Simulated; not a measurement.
# CH4BBrSi: one molecule under many settings

Aim: run CH4BBrSi under a spread of inputs, and see what each costs and gives.

The runs use an electronic-structure code, Gaussian basis; the settings change from run to run.

**1. The relaxed structure**

The structure was relaxed beforehand with PBE0-D4/def2-TZVP.

8 atoms, charge 0, spin multiplicity 1.

Atoms are counted from 1 here; the program's logs count them from 0.

Bond lengths: Br1–C2 1.913 Å, C2–B3 1.472 Å, C2–Si4 2.075 Å, C2–H5 1.089 Å, B3–Si4 1.907 Å, B3–H6 1.185 Å, Si4–H7 1.486 Å, Si4–H8 1.479 Å. Angles: Br1–C2–B3 125.0°, Br1–C2–Si4 141.0°, Br1–C2–H5 108.2°, B3–C2–Si4 62.3°, B3–C2–H5 124.8°, Si4–C2–H5 86.5°, C2–B3–Si4 74.5°, C2–B3–H6 132.4°, Si4–B3–H6 134.9°, C2–Si4–B3 43.1°, C2–Si4–H7 127.4°, C2–Si4–H8 100.0°, B3–Si4–H7 121.8°, B3–Si4–H8 127.3°, H7–Si4–H8 110.5°.

**2. BHLYP/def2-SVPD**

This run has multiplicity 3, restricted open-shell orbitals, atoms shaken by 0.08 Å, high accuracy, the search for lower states set to full.

in.yaml

```yaml
crystal:
  periodic: [false, false, false]
  atoms:
    - {symbol: Br, position_ang: [-2.239559, 1.281937, -0.929972]}
    - {symbol: C, position_ang: [-0.879373, 0.116310, -0.014988]}
    - {symbol: B, position_ang: [-0.127455, 0.357289, 1.069021]}
    - {symbol: Si, position_ang: [1.125225, -0.425461, -0.308168]}
    - {symbol: H, position_ang: [-1.054359, -0.986091, -0.287627]}
    - {symbol: H, position_ang: [0.073486, 1.432320, 1.696160]}
    - {symbol: H, position_ang: [2.323221, 0.351916, -0.904694]}
    - {symbol: H, position_ang: [1.051861, -1.951559, -0.852139]}
basis:
  gaussian: {orbitals: def2-SVPD}
magnetization: {spin_polarized: false, initial_magnetization: 2}
hamiltonian: {xc: {name: BHLYP}}
accuracy: high
scf: {lower_state_search: full}
output: {forces: true}
```

Command:

```sh
$ dft run in.yaml --threads 2 --pin off --events-out ev --progress --plain --max-ram 4352MiB
```

The program printed, cut to the lines that bear on the results:

```text
Functional definition: BHLYP
  name "BHLYP"
  cite "Becke, J. Chem. Phys. 98, 1372 (1993) doi:10.1063/1.464304"
  cite "Becke, Phys. Rev. A 38, 3098 (1988) doi:10.1103/PhysRevA.38.3098"
  cite "Lee, Yang & Parr, Phys. Rev. B 37, 785 (1988) doi:10.1103/PhysRevB.37.785"
[...]
2648 factors; integrals over basis functions are off by at most 4.8e-9 eV
[...]
mean field -79682.94325308 eV, -2928.2941535118 hartree, gradient 4.3e-8 eV, S^2 2.000000; 8 other end points of the search recorded, 0 dependent functions left out
[...]
reference -79682.94328216 eV, -2928.2941545804 hartree; 33, 31 occupied and 104, 106 virtual orbitals, 2648 factors
Total energy: -79682.94328216 eV, -2928.2941545804 hartree
Atom 0 at    -2.239559     1.281937    -0.929972 Å, force     0.969837    -0.327773     0.108830 eV/Å
Atom 1 at    -0.879373     0.116310    -0.014988 Å, force    -3.527896    -3.963301    -4.830548 eV/Å
Atom 2 at    -0.127455     0.357289     1.069021 Å, force     1.887965     3.897236     6.157949 eV/Å
Atom 3 at     1.125225    -0.425461    -0.308168 Å, force     2.440545    -1.461500    -2.495918 eV/Å
Atom 4 at    -1.054359    -0.986091    -0.287627 Å, force    -0.920983     1.972499     0.072643 eV/Å
Atom 5 at     0.073486     1.432320     1.696160 Å, force     0.242104    -1.638555    -0.345330 eV/Å
Atom 6 at     2.323221     0.351916    -0.904694 Å, force    -1.265605    -0.424078     0.298158 eV/Å
Atom 7 at     1.051861    -1.951559    -0.852139 Å, force     0.174033     1.945471     1.034217 eV/Å
Dipole moment:     0.243515    -0.271537    -0.034245 e Å
```

It took 3 min on 2 threads of Arm Neoverse N1, shared host; peak memory 0.89 GiB.

Largest force 7.528 eV/Å, dipole 1.76 D.

**3. B97M-V/def2-mTZVP**

This run has relativity set to scalar.

in.yaml

```yaml
crystal:
  periodic: [false, false, false]
  atoms:
    - {symbol: Br, position_ang: [-2.210322, 1.174346, -0.816573]}
    - {symbol: C, position_ang: [-0.900978, 0.023713, -0.028594]}
    - {symbol: B, position_ang: [-0.033852, 0.384170, 1.105216]}
    - {symbol: Si, position_ang: [1.112306, -0.457760, -0.164862]}
    - {symbol: H, position_ang: [-1.097726, -0.994397, -0.362198]}
    - {symbol: H, position_ang: [0.035760, 1.356045, 1.779845]}
    - {symbol: H, position_ang: [2.174495, 0.295105, -0.881418]}
    - {symbol: H, position_ang: [1.012318, -1.838322, -0.687215]}
basis:
  gaussian: {orbitals: def2-mTZVP}
hamiltonian: {xc: {name: B97M-V}, pseudopotentials: {relativity: scalar}}
output: {forces: true}
```

The command is unchanged.

The program printed, cut to the lines that bear on the results:

```text
Functional definition: B97M-V
  name "B97M-V"
  cite "Mardirossian & Head-Gordon, J. Chem. Phys. 142, 074111 (2015) doi:10.1063/1.4907719"
  cite "Becke, J. Chem. Phys. 107, 8554 (1997) doi:10.1063/1.475007"
  cite "Vydrov & Van Voorhis, J. Chem. Phys. 133, 244103 (2010) doi:10.1063/1.3521275"
  # Of w^i u^j: cxij and so on, Table III.
[...]
  gx(w, u) = cx00 + cx01*u + cx02*u^2 + (cx10 + cx11*u)*w
  gss(w, u) = css00 + css02*u^2 + css10*w + (css32*w^3 + css42*w^4)*u^2
  gos(w, u) = cos00 + cos01*u + cos03*u^3 + cos10*w + cos32*w^3*u^2
[...]
      + integral(e_c_pw_mod_opposite_spin*gos(b97_w_opposite, b97_u_opposite)) + vv10(b, c)
1114 factors; their error is unknown
[...]
mean field -80375.02839935 eV, -2953.7278135252 hartree, gradient 6.8e-6 eV, S^2 0.000000; 0 other end points of the search recorded, 0 dependent functions left out
[...]
reference -80375.02846137 eV, -2953.7278158044 hartree; 32, 32 occupied and 76, 76 virtual orbitals, 1114 factors
Total energy: -80375.02846137 eV, -2953.7278158044 hartree
Relativity: scalar
Atom 0 at    -2.210322     1.174346    -0.816573 Å, force    -0.106478     0.097280    -0.070976 eV/Å
Atom 1 at    -0.900978     0.023713    -0.028594 Å, force     0.223200    -0.288725     0.057026 eV/Å
Atom 2 at    -0.033852     0.384170     1.105216 Å, force    -0.126743    -0.023598    -0.040852 eV/Å
Atom 3 at     1.112306    -0.457760    -0.164862 Å, force     0.023464     0.079297     0.063830 eV/Å
Atom 4 at    -1.097726    -0.994397    -0.362198 Å, force    -0.092541     0.183992     0.106327 eV/Å
Atom 5 at     0.035760     1.356045     1.779845 Å, force     0.021266    -0.039424    -0.050102 eV/Å
Atom 6 at     2.174495     0.295105    -0.881418 Å, force     0.043307     0.005125    -0.028806 eV/Å
Atom 7 at     1.012318    -1.838322    -0.687215 Å, force     0.014524    -0.013947    -0.036449 eV/Å
Dipole moment:     0.321436    -0.290034    -0.018213 e Å
```

Wall time 15 s (2 threads of Arm Neoverse N1, shared host); peak memory 0.41 GiB.

Largest force 0.369 eV/Å, dipole 2.08 D.

**4. PBE0-DH/STO-3G**

Options: the search for lower states set to full.

Edit in.yaml of step 3 so:

```diff
@@ -12,4 +12,5 @@
 basis:
-  gaussian: {orbitals: def2-mTZVP}
-hamiltonian: {xc: {name: B97M-V}, pseudopotentials: {relativity: scalar}}
+  gaussian: {orbitals: STO-3G}
+hamiltonian: {xc: {name: PBE0-DH}}
+scf: {lower_state_search: full}
 output: {forces: true}
```

Launched as before.

The program printed, cut to the lines that bear on the results:

```text
Functional definition: PBE0-DH
  name "PBE0-DH"
  cite "Brémond & Adamo, J. Chem. Phys. 135, 024106 (2011) doi:10.1063/1.3604569"
  cite "Perdew, Burke & Ernzerhof, Phys. Rev. Lett. 77, 3865 (1996) doi:10.1103/PhysRevLett.77.3865"
[...]
464 factors; integrals over basis functions are off by at most 8.4e-5 eV
[...]
mean field -78808.26809176 eV, -2896.1504342094 hartree, gradient 8.2e-6 eV, S^2 0.000000; 0 other end points of the search recorded, 0 dependent functions left out
16 core orbitals not correlated: weight in the atoms' cores, before any rotation towards them, 0.999 or more for the frozen orbitals, at most 0.000 for the correlated occupied ones
reference -78808.26810118 eV, -2896.1504345557 hartree; 16, 16 occupied and 9, 9 virtual orbitals, 464 factors
second order -5.71715516 eV of doubles, -0.00000000 eV of singles
[...]
Total energy: -78808.98274558 eV, -2896.1766972528 hartree
Atom 0 at    -2.210322     1.174346    -0.816573 Å, force     0.162125    -0.088175     0.072367 eV/Å
Atom 1 at    -0.900978     0.023713    -0.028594 Å, force     0.187072     0.450196    -0.479372 eV/Å
Atom 2 at    -0.033852     0.384170     1.105216 Å, force     0.698150    -0.401250    -0.314935 eV/Å
Atom 3 at     1.112306    -0.457760    -0.164862 Å, force    -0.023960     0.413163     0.094846 eV/Å
Atom 4 at    -1.097726    -0.994397    -0.362198 Å, force    -0.245202    -0.260240     0.284459 eV/Å
Atom 5 at     0.035760     1.356045     1.779845 Å, force     0.007699    -0.590590    -0.501785 eV/Å
Atom 6 at     2.174495     0.295105    -0.881418 Å, force    -0.840407    -0.541852     0.456806 eV/Å
Atom 7 at     1.012318    -1.838322    -0.687215 Å, force     0.054522     1.018749     0.387614 eV/Å
Dipole moment:     0.449098    -0.384800    -0.078424 e Å
```

Wall time 3.3 s (2 threads of Arm Neoverse N1, shared host); peak memory 0.41 GiB.

Largest force 1.099 eV/Å, dipole 2.87 D.

**5. B3LYP/def2-TZVPP**

Options: the search for lower states set to full.

Edit in.yaml of step 4 so:

```diff
@@ -12,4 +12,4 @@
 basis:
-  gaussian: {orbitals: STO-3G}
-hamiltonian: {xc: {name: PBE0-DH}}
+  gaussian: {orbitals: def2-TZVPP}
+hamiltonian: {xc: {name: B3LYP}}
 scf: {lower_state_search: full}
```

Launched as before.

The program printed, cut to the lines that bear on the results:

```text
Functional definition: B3LYP
  name "B3LYP"
  cite "Stephens, Devlin, Chabalowski & Frisch, J. Phys. Chem. 98, 11623 (1994) doi:10.1021/j100096a001"
  cite "Becke, Phys. Rev. A 38, 3098 (1988) doi:10.1103/PhysRevA.38.3098"
  cite "Lee, Yang & Parr, Phys. Rev. B 37, 785 (1988) doi:10.1103/PhysRevB.37.785"
  cite "Vosko, Wilk & Nusair, Can. J. Phys. 58, 1200 (1980) doi:10.1139/p80-159"
[...]
1289 factors; their error is unknown
[...]
mean field -79702.69177826 eV, -2929.0198984262 hartree, gradient 1.5e-5 eV, S^2 0.000000; 0 other end points of the search recorded, 0 dependent functions left out
[...]
reference -79702.69204410 eV, -2929.0199081958 hartree; 32, 32 occupied and 176, 176 virtual orbitals, 1289 factors
Total energy: -79702.69204410 eV, -2929.0199081958 hartree
Atom 0 at    -2.210322     1.174346    -0.816573 Å, force    -0.324143     0.260835    -0.185092 eV/Å
Atom 1 at    -0.900978     0.023713    -0.028594 Å, force     0.118565    -0.311695     0.174234 eV/Å
Atom 2 at    -0.033852     0.384170     1.105216 Å, force    -0.032493     0.096016     0.029221 eV/Å
Atom 3 at     1.112306    -0.457760    -0.164862 Å, force     0.284112    -0.108676    -0.073903 eV/Å
Atom 4 at    -1.097726    -0.994397    -0.362198 Å, force    -0.011691     0.133815     0.056903 eV/Å
Atom 5 at     0.035760     1.356045     1.779845 Å, force    -0.006676    -0.113820    -0.061048 eV/Å
Atom 6 at     2.174495     0.295105    -0.881418 Å, force    -0.054906    -0.049338     0.030861 eV/Å
Atom 7 at     1.012318    -1.838322    -0.687215 Å, force     0.027232     0.092862     0.028823 eV/Å
Dipole moment:     0.348777    -0.303039    -0.019989 e Å
```

Wall time 12 s (2 threads of Arm Neoverse N1, shared host); peak memory 0.57 GiB.

Largest force 0.455 eV/Å, dipole 2.22 D.

**6. revPBE/cc-pVTZ**

Options: D3(BJ) dispersion.

Edit in.yaml of step 5 so:

```diff
@@ -12,5 +12,4 @@
 basis:
-  gaussian: {orbitals: def2-TZVPP}
-hamiltonian: {xc: {name: B3LYP}}
-scf: {lower_state_search: full}
+  gaussian: {orbitals: cc-pVTZ}
+hamiltonian: {xc: {name: revPBE}, dispersion: d3bj}
 output: {forces: true}
```

Launched as before.

The program printed, cut to the lines that bear on the results:

```text
Functional definition: revPBE
  name "revPBE"
  cite "Zhang & Yang, Phys. Rev. Lett. 80, 890 (1998) doi:10.1103/PhysRevLett.80.890"
  cite "Perdew, Burke & Ernzerhof, Phys. Rev. Lett. 77, 3865 (1996) doi:10.1103/PhysRevLett.77.3865"
[...]
1265 factors; their error is unknown
[...]
mean field -79694.38426230 eV, -2928.7146028457 hartree, gradient 5.9e-5 eV, S^2 0.000000; 0 other end points of the search recorded, 0 dependent functions left out
[...]
reference -79694.38431296 eV, -2928.7146047075 hartree; 32, 32 occupied and 161, 161 virtual orbitals, 1265 factors
Total energy: -79694.84171159 eV, -2928.7314137971 hartree
Atom 0 at    -2.210322     1.174346    -0.816573 Å, force    -0.376567     0.310911    -0.241138 eV/Å
Atom 1 at    -0.900978     0.023713    -0.028594 Å, force    -0.083481    -0.167478     0.074439 eV/Å
Atom 2 at    -0.033852     0.384170     1.105216 Å, force     0.025294     0.118402     0.364423 eV/Å
Atom 3 at     1.112306    -0.457760    -0.164862 Å, force     0.316152    -0.088078     0.057553 eV/Å
Atom 4 at    -1.097726    -0.994397    -0.362198 Å, force    -0.069943    -0.194177    -0.087879 eV/Å
Atom 5 at     0.035760     1.356045     1.779845 Å, force     0.028546     0.112441     0.079863 eV/Å
Atom 6 at     2.174495     0.295105    -0.881418 Å, force     0.182053     0.118397    -0.129128 eV/Å
Atom 7 at     1.012318    -1.838322    -0.687215 Å, force    -0.022053    -0.210417    -0.118135 eV/Å
Dipole moment:     0.301555    -0.286919    -0.041501 e Å
```

It took 6 s on 2 threads of Arm Neoverse N1, shared host; peak memory 0.41 GiB.

Largest force 0.545 eV/Å, dipole 2.01 D.

**7. r2SCAN50/6-31G**

Options: D4 dispersion, high accuracy, the search for lower states set to full.

Edit in.yaml of step 6 so:

```diff
@@ -12,4 +12,6 @@
 basis:
-  gaussian: {orbitals: cc-pVTZ}
-hamiltonian: {xc: {name: revPBE}, dispersion: d3bj}
+  gaussian: {orbitals: 6-31G}
+hamiltonian: {xc: {name: r2SCAN50}, dispersion: d4}
+accuracy: high
+scf: {lower_state_search: full}
 output: {forces: true}
```

Same command.

The program printed, cut to the lines that bear on the results:

```text
Functional definition: r2SCAN50
  name "r2SCAN50"
  cite "Bursch, Neugebauer, Ehlert & Grimme, J. Chem. Phys. 156, 134105 (2022) doi:10.1063/5.0086040"
  cite "Furness, Kaplan, Ning, Perdew & Sun, J. Phys. Chem. Lett. 11, 8208 (2020) doi:10.1021/acs.jpclett.0c02405"
  cite "Furness, Kaplan, Ning, Perdew & Sun, J. Phys. Chem. Lett. 11, 9248 (2020) doi:10.1021/acs.jpclett.0c03077"
  parent r2scan
[...]
1493 factors; integrals over basis functions are off by at most 4.4e-9 eV
[...]
mean field -79685.42541040 eV, -2928.3853711111 hartree, gradient 6.3e-8 eV, S^2 0.000000; 0 other end points of the search recorded, 0 dependent functions left out
[...]
reference -79685.42541083 eV, -2928.3853711268 hartree; 32, 32 occupied and 36, 36 virtual orbitals, 1493 factors
Total energy: -79685.48414271 eV, -2928.3875294834 hartree
Atom 0 at    -2.210322     1.174346    -0.816573 Å, force    -0.326836     0.365915    -0.199772 eV/Å
Atom 1 at    -0.900978     0.023713    -0.028594 Å, force     0.013950    -0.627768    -0.104439 eV/Å
Atom 2 at    -0.033852     0.384170     1.105216 Å, force    -0.305759     0.355205     0.469148 eV/Å
Atom 3 at     1.112306    -0.457760    -0.164862 Å, force     0.855294    -0.077232    -0.324509 eV/Å
Atom 4 at    -1.097726    -0.994397    -0.362198 Å, force    -0.268206     0.264181     0.296377 eV/Å
Atom 5 at     0.035760     1.356045     1.779845 Å, force    -0.021160    -0.248873    -0.128407 eV/Å
Atom 6 at     2.174495     0.295105    -0.881418 Å, force     0.053492     0.029754    -0.017182 eV/Å
Atom 7 at     1.012318    -1.838322    -0.687215 Å, force    -0.000775    -0.061183     0.008783 eV/Å
Dipole moment:     0.417308    -0.342116     0.003995 e Å
```

It took 19 s on 2 threads of Arm Neoverse N1, shared host; peak memory 0.41 GiB.

Largest force 0.918 eV/Å, dipole 2.59 D.

**8. wB97X-V/ANO-RCC-VTZP**

Set apart from the defaults: high accuracy, the search for lower states set to full.

Edit in.yaml of step 7 so:

```diff
@@ -12,6 +12,5 @@
 basis:
-  gaussian: {orbitals: 6-31G}
-hamiltonian: {xc: {name: r2SCAN50}, dispersion: d4}
+  gaussian: {orbitals: ANO-RCC-VTZP}
+hamiltonian: {xc: {name: wB97X-V}}
 accuracy: high
 scf: {lower_state_search: full}
-output: {forces: true}
```

Same command.

The program printed, cut to the lines that bear on the results:

```text
Functional definition: wB97X-V
  name "wB97X-V"
  cite "Mardirossian & Head-Gordon, Phys. Chem. Chem. Phys. 16, 9904 (2014) doi:10.1039/C3CP54374A"
  cite "Becke, J. Chem. Phys. 107, 8554 (1997) doi:10.1063/1.475007"
  cite "Vydrov & Van Voorhis, J. Chem. Phys. 133, 244103 (2010) doi:10.1063/1.3521275"
[...]
      + integral(e_c_pw_opposite_spin*poly(b97_u_opposite, cos0, cos1)) + vv10(b, c)
3549 factors; integrals over basis functions are off by at most 4.2e-9 eV
630 factors; integrals over basis functions are off by at most 1.6e-9 eV
[...]
mean field -80585.25170035 eV, -2961.4533773425 hartree, gradient 4.3e-8 eV, S^2 0.000000; 0 other end points of the search recorded, 0 dependent functions left out
reference -80585.25170010 eV, -2961.4533773332 hartree; 32, 32 occupied and 161, 161 virtual orbitals, 3549 factors
Total energy: -80585.25170010 eV, -2961.4533773332 hartree
Relativity: scalar
```

It took 5.5 min on 2 threads of Arm Neoverse N1, shared host; peak memory 1.6 GiB.

**9. wPBEh/ANO-RCC-VTZP**

This run has atoms shaken by 0.15 Å.

in.yaml

```yaml
crystal:
  periodic: [false, false, false]
  atoms:
    - {symbol: Br, position_ang: [-2.211860, 1.180796, -0.815127]}
    - {symbol: C, position_ang: [-1.016088, -0.020130, -0.029605]}
    - {symbol: B, position_ang: [-0.268857, 0.054234, 1.017511]}
    - {symbol: Si, position_ang: [0.942484, -0.516439, -0.153107]}
    - {symbol: H, position_ang: [-0.996626, -0.900618, -0.368143]}
    - {symbol: H, position_ang: [0.096753, 1.174225, 1.697565]}
    - {symbol: H, position_ang: [2.187855, 0.353012, -1.029461]}
    - {symbol: H, position_ang: [1.023913, -2.168399, -0.600394]}
basis:
  gaussian: {orbitals: ANO-RCC-VTZP}
hamiltonian: {xc: {name: wPBEh}}
```

Launched as before.

The program printed, cut to the lines that bear on the results:

```text
Functional definition: wPBEh
  name "wPBEh"
  cite "Heyd, Scuseria & Ernzerhof, J. Chem. Phys. 118, 8207 (2003) doi:10.1063/1.1564060"
  cite "Krukau, Vydrov, Izmaylov & Scuseria, J. Chem. Phys. 125, 224106 (2006) doi:10.1063/1.2404663"
  cite "Heyd & Scuseria, J. Chem. Phys. 120, 7274 (2004) doi:10.1063/1.1668634"
  cite "Ernzerhof & Perdew, J. Chem. Phys. 109, 3313 (1998) doi:10.1063/1.476928"
  cite "Perdew, Burke & Ernzerhof, Phys. Rev. Lett. 77, 3865 (1996) doi:10.1103/PhysRevLett.77.3865"
  parent pbe
[...]
1564 factors; their error is unknown
112 factors; integrals over basis functions are off by at most 1.4e-6 eV
[...]
mean field -80576.55032347 eV, -2961.1336076402 hartree, gradient 3.0e-5 eV, S^2 0.000000; 0 other end points of the search recorded, 0 dependent functions left out
reference -80576.55038358 eV, -2961.1336098492 hartree; 32, 32 occupied and 161, 161 virtual orbitals, 1564 factors
Total energy: -80576.55038358 eV, -2961.1336098492 hartree
Relativity: scalar
```

Wall time 17 s (2 threads of Arm Neoverse N1, shared host); peak memory 0.51 GiB.

**10. revPBE/def2-SVP**

This run has unrestricted orbitals, D3(BJ) with three-body dispersion.

in.yaml

```yaml
crystal:
  periodic: [false, false, false]
  atoms:
    - {symbol: Br, position_ang: [-2.210322, 1.174346, -0.816573]}
    - {symbol: C, position_ang: [-0.900978, 0.023713, -0.028594]}
    - {symbol: B, position_ang: [-0.033852, 0.384170, 1.105216]}
    - {symbol: Si, position_ang: [1.112306, -0.457760, -0.164862]}
    - {symbol: H, position_ang: [-1.097726, -0.994397, -0.362198]}
    - {symbol: H, position_ang: [0.035760, 1.356045, 1.779845]}
    - {symbol: H, position_ang: [2.174495, 0.295105, -0.881418]}
    - {symbol: H, position_ang: [1.012318, -1.838322, -0.687215]}
basis:
  gaussian: {orbitals: def2-SVP}
magnetization: {spin_polarized: true, initial_magnetization: 0}
hamiltonian: {xc: {name: revPBE}, dispersion: d3bjatm}
output: {forces: true}
```

Launched as before.

The program printed, cut to the lines that bear on the results:

```text
Functional definition: revPBE
  name "revPBE"
  cite "Zhang & Yang, Phys. Rev. Lett. 80, 890 (1998) doi:10.1103/PhysRevLett.80.890"
  cite "Perdew, Burke & Ernzerhof, Phys. Rev. Lett. 77, 3865 (1996) doi:10.1103/PhysRevLett.77.3865"
[...]
1085 factors; their error is unknown
[...]
mean field -79679.93288664 eV, -2928.1835245858 hartree, gradient 3.0e-5 eV, S^2 0.000000; 0 other end points of the search recorded, 0 dependent functions left out
[...]
reference -79679.93292889 eV, -2928.1835261383 hartree; 32, 32 occupied and 66, 66 virtual orbitals, 1085 factors
Total energy: -79680.39018904 eV, -2928.2003301390 hartree
Atom 0 at    -2.210322     1.174346    -0.816573 Å, force    -0.334377     0.290430    -0.223361 eV/Å
Atom 1 at    -0.900978     0.023713    -0.028594 Å, force    -0.298688     0.134150    -0.106914 eV/Å
Atom 2 at    -0.033852     0.384170     1.105216 Å, force     0.155629    -0.116148     0.423026 eV/Å
Atom 3 at     1.112306    -0.457760    -0.164862 Å, force     0.312221    -0.060395     0.113836 eV/Å
Atom 4 at    -1.097726    -0.994397    -0.362198 Å, force    -0.129321    -0.539750    -0.175576 eV/Å
Atom 5 at     0.035760     1.356045     1.779845 Å, force     0.061954     0.432337     0.307541 eV/Å
Atom 6 at     2.174495     0.295105    -0.881418 Å, force     0.250996     0.170448    -0.183013 eV/Å
Atom 7 at     1.012318    -1.838322    -0.687215 Å, force    -0.018414    -0.311071    -0.155539 eV/Å
Dipole moment:     0.274797    -0.269831    -0.070126 e Å
```

Run time: 4.7 s. Hardware: 2 threads of Arm Neoverse N1, shared host; peak memory 0.41 GiB.

Largest force 0.582 eV/Å, dipole 1.88 D, ⟨S²⟩ 0.000.

**11. All runs side by side**

| level | charge | multiplicity | geometry | functions | energy (eV) | time |
| --- | --- | --- | --- | --- | --- | --- |
| BHLYP/def2-SVPD | 0 | 3 | shaken | 137 | -79682.943 | 3 min |
| B97M-V/def2-mTZVP | 0 | 1 | relaxed | 108 | -80375.028 | 15 s |
| PBE0-DH/STO-3G | 0 | 1 | relaxed | 41 | -78808.983 | 3.3 s |
| B3LYP/def2-TZVPP | 0 | 1 | relaxed | 208 | -79702.692 | 12 s |
| revPBE/cc-pVTZ | 0 | 1 | relaxed | 193 | -79694.842 | 6 s |
| r2SCAN50/6-31G | 0 | 1 | relaxed | 68 | -79685.484 | 19 s |
| wB97X-V/ANO-RCC-VTZP | 0 | 1 | relaxed | 193 | -80585.252 | 5.5 min |
| wPBEh/ANO-RCC-VTZP | 0 | 1 | shaken | 193 | -80576.550 | 17 s |
| revPBE/def2-SVP | 0 | 1 | relaxed | 98 | -79680.390 | 4.7 s |

**12. Results**

| quantity | value |
| --- | --- |
| runs | 9 |
| quickest | PBE0-DH/STO-3G, 3.3 s |
| slowest | wB97X-V/ANO-RCC-VTZP, 5.5 min |
| spread of total energies, same state and geometry | 1776.3 eV |
| dipole, same state and geometry | 1.88 to 2.87 D |

**Reading.** wB97X-V/ANO-RCC-VTZP took 99 times as long as PBE0-DH/STO-3G. Total energies of the same state differ by 1776 eV between levels (basis, cores and relativity included), so only differences within one level mean anything. Relativity, where set, shifts totals too. At the PBE0-D4/def2-TZVP geometry and in the same state, other levels leave forces up to 1.10 eV/Å (PBE0-DH/STO-3G). The dipole changes by 52 % between the lowest and highest value.
